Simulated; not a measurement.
Here is a calculation.

The input input.yaml:

```yaml
crystal:
  lattice:
    - [0.0, 2.7, 2.7]
    - [2.7, 0.0, 2.7]
    - [2.7, 2.7, 0.0]
  atoms:
    - { symbol: Gd, position: [0.0, 0.0, 0.0] }
    - { symbol: O, position: [0.75, 0.75, 0.75] }
hamiltonian:
  xc: pbe
  pseudopotentials: { kind: paw }
kpoints:
  mp_grid: { grid: [9, 9, 9] }
scf:
  occupations: { method: fermi_dirac, width: 0.05 }
output:
  forces: true
  stress: true
  eigenvalues: true
```

Potentials or basis: built-in PAW.

The run is started by

```sh
$ dft run input.yaml --threads 2 --pin off --max-ram 5632MiB --backend cpu --events-out ev --progress --plain --runs-dir out
```

Task: What does it give for the pressure?

Result: -4.5 GPa.

Task: Predict the band gap on the k mesh.

Result: None (metal or under the smearing width).

Caveat: the pressure holds a Pulay correction of +0.3 GPa for the finite cutoff; the run has no spin polarisation; without U or exact exchange the f levels are misplaced, which can close gaps and shift moments and volumes. With open d or f shells a metallic result of PBE can be an artefact of self-interaction; +U or a hybrid may open a gap.

The PBE single point behind this (2 atoms in its input) took 0.74 s of wall time on 2 threads of AMD EPYC 9R45 (Zen 5), with a peak memory of 0.38 GiB. The host was shared with other jobs. The program was a development build.
